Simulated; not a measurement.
# Mg3TlF: from a guess to a relaxed structure, part 2 of 2

Where does this trial cell of Mg3TlF go when cell and atoms are let free?

DFT PBE, scalar-relativistic, plane waves, PAW. The steps go on from the part before.

## Step 4: Final relaxation

The end of the coarse run is made exact in the group found at a tolerance of 0.06 Å and reduced to its primitive cell.

The input, input.yaml:

```yaml
crystal:
  lattice:
    - [5.3080505488, 0.0, 0.0]
    - [0.0, 5.3080505488, 0.0]
    - [0.0, 0.0, 5.3080505488]
  atoms:
    - { symbol: Mg, position: [0.5, 0.0, 0.0] }
    - { symbol: Mg, position: [0.0, 0.5, 0.0] }
    - { symbol: Mg, position: [0.0, 0.0, 0.5] }
    - { symbol: Tl, position: [0.0, 0.0, 0.0] }
    - { symbol: F, position: [0.5, 0.5, 0.5] }
basis:
  ecutwfc: 420
kpoints:
  mp_grid: { grid: [8, 8, 8] }
hamiltonian:
  xc: pbe
scf:
  occupations: { method: gaussian, width: 0.02 }
output:
  forces: true
  stress: true
  eigenvalues: true
relax:
  adjacent_minimum: "off"
  f_tol: 0.01
  max_steps: 80
  cell: { stress_tol: 0.05 }
```

Launch:

```
dft run input.yaml --threads 1 --pin off --max-ram 2048MiB --backend cpu --events-out ev --progress --plain --runs-dir out
```

The program printed, cut to the lines that bear on the results:

```text
Warning: RAYON_NUM_THREADS=1 ignored (pool sized by the plan → 1); use --threads N
[...]
Pseudopotentials: kind: paw
Pseudopotential: Mg, paw, valence charge 10, recommended cutoff 420 eV (normal), Mg.paw
Pseudopotential: Tl, paw, valence charge 13, recommended cutoff 420 eV (normal), Tl.paw
Pseudopotential: F, paw, valence charge 7, recommended cutoff 420 eV (normal), F.paw
Functional definition: PBE
[...]
Crystal: 5 atoms, lattice volume = 149.556 Å³
Basis set: ecut = 420 eV, 2945 PW (Γ), exchange–correlation on 72×72×72 points (8 copies of the dense FFT grid, shifted against one another)
Bands: 30, of which v1, the nominal top of the filled ones, is band 25 counted from 1 (24 counted from 0)
Symmetry: 48 space group operations
Space group: Pm-3m (ITA 221), of the structure as read, at distance tolerance 5.3e-5 Å
k-points: 35 of 512
[...]
  P = ⅓ Tr σ = 0.0239 GPa (0.239 kbar)
--- Band table (eV; the first three rows and the last of 35) ---
[...]
--- Relaxed structure (2 steps of the walk, 2 accepted, 1 SCFs on fresh bases) ---
  F+E_penalty+E_count = -18022.29372654 eV   max|allowed force component| = 6.366e-29 eV/Å   (the final SCF, on the basis selected at the relaxed cell)
  cell:  # Å, volume = 150.2337 Å³
    - [5.3160505783845355, -6.438574390903942e-35, 1.1234591342258874e-34]
    - [-6.438574390903942e-35, 5.3160505783845355, -3.209883240645393e-35]
    - [1.1234591342258874e-34, -3.209883240645393e-35, 5.3160505783845355]
  atoms:
    - { symbol: Mg, position: [0.5000000000000001, -1.7612464034452735e-35, 3.325958873458885e-36] }
    - { symbol: Mg, position: [4.278392550858474e-35, 0.5000000000000001, 6.349557849330598e-36] }
    - { symbol: Mg, position: [4.127212602064888e-35, 1.413532521220026e-35, 0.5000000000000001] }
    - { symbol: Tl, position: [-5.094764274343838e-35, 3.552728796649262e-36, -1.2094395903486852e-36] }
    - { symbol: F, position: [0.5000000000000001, 0.5000000000000001, 0.5000000000000001] }
```

Wall time 27 s (1 thread of Arm Neoverse V1, shared host); peak memory 0.43 GiB.

The steps of the relaxation:

| step | energy from step 1 (eV/cell) | largest force component (eV/Å) | pressure (GPa) | volume (Å³) |
| --- | --- | --- | --- | --- |
| 1 | 0.0000 | 0.0000 | 0.15 | 149.56 |
| 2 | 0.0000 | 0.0000 | 0.02 | 150.23 |
| 3 | -0.0003 | 0.0000 | 0.02 | 150.23 |

Step 1 is the start. Step 3 repeats the geometry before it on a plane-wave basis chosen anew for that cell, so its energy need not be comparable with the rows above.

|  | before | after | change |
| --- | --- | --- | --- |
| a (Å) | 5.308 | 5.316 | +0.2 % |
| b (Å) | 5.308 | 5.316 | +0.2 % |
| c (Å) | 5.308 | 5.316 | +0.2 % |
| volume (Å³/atom) | 29.91 | 30.05 | +0.5 % |
| shortest distance (Å) | 2.654 | 2.658 | +0.2 % |
| space group (0.01 Å) | Pm-3m | Pm-3m | same |

Forces and stress were held to the start's 48 operations: a distortion of lower symmetry was not tested.

## Step 5: Variant: xc_grid 2, dr2_threshold 1.0e-11

The input, input.yaml:

```yaml
crystal:
  lattice:
    - [5.3160505784, 0.0, 0.0]
    - [0.0, 5.3160505784, 0.0]
    - [0.0, 0.0, 5.3160505784]
  atoms:
    - { symbol: Mg, position: [0.5, 0.0, 0.0] }
    - { symbol: Mg, position: [0.0, 0.5, 0.0] }
    - { symbol: Mg, position: [0.0, 0.0, 0.5] }
    - { symbol: Tl, position: [0.0, 0.0, 0.0] }
    - { symbol: F, position: [0.5, 0.5, 0.5] }
basis:
  ecutwfc: 420
  xc_grid: 2
kpoints:
  mp_grid: { grid: [8, 8, 8] }
hamiltonian:
  xc: pbe
scf:
  occupations: { method: gaussian, width: 0.02 }
  convergence: { dr2_threshold: 1.0e-11 }
output:
  forces: true
  eigenvalues: true
  stress: true
```

Launch:

```
dft run input.yaml --threads 1 --pin off --max-ram 2048MiB --backend cpu --events-out ev --progress --plain --runs-dir out
```

The program printed, cut to the lines that bear on the results:

```text
Warning: RAYON_NUM_THREADS=1 ignored (pool sized by the plan → 1); use --threads N
[...]
[... 5 set-up lines as earlier in the session ...]
[...]
Crystal: 5 atoms, lattice volume = 150.234 Å³
Basis set: ecut = 420 eV, 2945 PW (Γ), exchange–correlation on 72×72×72 points (8 copies of the dense FFT grid, shifted against one another)
Bands: 30, of which v1, the nominal top of the filled ones, is band 25 counted from 1 (24 counted from 0)
[... 2 set-up lines as earlier in the session ...]
k-points: 35 of 512
[...]
SCF iter   1: F=—  HF=-18022.297109 eV  |F-HF|=—  |Δ(HF+E_count)|=         —  Δρ=3.67e-3  dr2=2.48e-2  ethr=1.77e-3  ⟨swp⟩=7.0  Hψ=5133  notcnv=0
[...]
SCF iter  10: F=-18022.293727 eV  HF=-18022.293727 eV  |F-HF|=3.64e-12  |Δ(HF+E_count)|=  3.42e-10  Δρ=7.57e-8  dr2=7.96e-12  ethr=1.00e-12  ⟨swp⟩=5.1  Hψ=4876  notcnv=0
[...]
SCF converged after 10 iterations
Free energy (F): -18022.293727 eV
[...]
E sigma→0 (E₀):  -18022.293727 eV
Fermi energy:    3.405581 eV
[...]
--- Forces (eV/Å), atoms counted from 1 ---
  atom   1  Mg     0.00000000    -0.00000000    -0.00000000
  atom   2  Mg     0.00000000     0.00000000    -0.00000000
  atom   3  Mg     0.00000000     0.00000000     0.00000000
  atom   4  Tl    -0.00000000     0.00000000     0.00000000
  atom   5  F      0.00000000     0.00000000     0.00000000
[...]
--- Stress (GPa, compression-positive) ---
        0.023920       0.000000       0.000000
        0.000000       0.023920       0.000000
        0.000000       0.000000       0.023920
  P = ⅓ Tr σ = 0.0239 GPa (0.239 kbar)
--- Band table (eV; the first three rows and the last of 35) ---
[...]
```

Run time: 9.5 s. Hardware: 1 thread of Arm Neoverse V1, shared host; peak memory 0.42 GiB.

```csv
run,ending,energy change,pressure (GPa),gap (eV),force (eV/Å),cycles,time
step 4,converged,0,0.0,0.61,0.00,-,27 s
variant,converged,0.0 meV/atom,0.0,0.61,0.00,10,9.5 s
```

With the changed convergence setting the energy agrees within 0.5 meV/atom.

## Step 6: Outcome

This closing draws on all 2 parts. Changes of volume or cell count from the first structure of part 1.

| quantity | value |
| --- | --- |
| symmetry at the end (tolerance 0.02 Å) | space group Pm-3m (No. 221) |
| conventional cell | a = 5.316 Å, b = 5.316 Å, c = 5.316 Å, α = 90.00°, β = 90.00°, γ = 90.00° |
| volume | 30.05 Å³/atom |
| energy over the elements (uncorrected; H, N, O, F and Cl as molecules) | -0.23 eV/atom |
| gap on the mesh | 0.61 eV |

The space group Pm-3m (No. 221) is kept, and the volume per atom grows by 39.6 % from the first guess. A negative formation energy is needed for stability but isn't enough; other structures and compounds were not set against it here. No finished test with a distortion of lower symmetry is shown, so the end may be a saddle point. Spin-orbit coupling is left out, which matters for the bands of Tl.
